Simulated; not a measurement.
# HBrCl (doublet): inputs that go wrong at distance Br1–H2 along a hydrogen transfer = 1.596 Å

2 inputs are run for HBrCl (doublet) as typed; the log has to tell whether the result can be used and what must change.

The runs use an electronic-structure code, Gaussian basis; the settings change from run to run.

15 further runs of the same task are left out: 14 that didn't finish, 1 set aside as unsound or not needed.

### Step 1. The geometry

The geometry derives from fragments relaxed apart (PBE0/def2-TZVP) and kept rigid, so it is no stationary point. A hydrogen atom is moved between rigid fragments. No spin-orbit coupling is included. 

3 atoms, charge 0, spin multiplicity 2.

Atoms are counted from 1 here; the program's logs count them from 0.

Bond lengths: Br1–H2 1.596 Å, H2–Cl3 1.583 Å. Angles: Br1–H2–Cl3 180.0°.

### Step 2. Input 1

The input, in.yaml:

```yaml
crystal:
  periodic: [false, false, false]
  atoms:
    - {symbol: Br, position_ang: [0.000000, 0.000000, -1.591667]}
    - {symbol: H, position_ang: [0.000000, 0.000000, 0.004333]}
    - {symbol: Cl, position_ang: [0.000000, 0.000000, 1.587333]}
basis:
  gaussian: {orbitals: STO-3G}
magnetization: {spin_polarized: false, initial_magnetization: 1}
correlation: {method: ccsd_t, frozen_orbitals: {Br: 9}}
accuracy: high
```

The run is started by

```console
$ dft run in.yaml --threads 1 --pin off --events-out ev --progress --plain --max-ram 2393MiB
```

Log:

```text
Functional definition: HF
  name "HF"
  cite "Fock, Z. Phys. 61, 126 (1930) doi:10.1007/BF01340294"
  parent pbe
  exchange = exact_x
  correlation = 0
Error: "frozen_orbitals" has no count for H
```

Wall time 0.03 s (1 thread of Intel Xeon 6975P-C, shared host).

**Diagnosis.** The run was refused. The frozen-orbital counts are incomplete or too large. To mend it, leave frozen_orbitals out, or give each element a count that its core has.

### Step 3. Input 2

The input, in.yaml:

```yaml
crystal:
  periodic: [false, false, false]
  atoms:
    - {symbol: Br, position_ang: [0.000000, 0.000000, -1.591667]}
    - {symbol: H, position_ang: [0.000000, 0.000000, 0.004333]}
    - {symbol: Cl, position_ang: [0.000000, 0.000000, 1.587333]}
basis:
  gaussian: {orbitals: cc-pVDZ}
magnetization: {spin_polarized: false, initial_magnetization: 1}
correlation: {method: sc_nevpt2, electrons: valence, active_space: {window: {electrons: 3, orbitals: 3}, states: [{multiplicity: 2, weights: [1, 1]}], root: 5}}
```

Launched as before.

Log:

```text
Error: the active space averages no state 5, counted from zero
```

Run time: 0.03 s. Hardware: 1 thread of Intel Xeon 6975P-C, shared host.

Diagnosis: The run was refused. The root asked for lies beyond the states averaged. Cure: average more states or name a lower root.

### Step 4. Summary

```csv
input,level,ended,cause,time
1,CCSD(T) on ROHF/STO-3G,refused,the frozen-orbital counts are incomplete or too large,0.03 s
2,"NEVPT2(3,3)/cc-pVDZ",refused,the root asked for lies beyond the states averaged,0.03 s
```

2 refused.
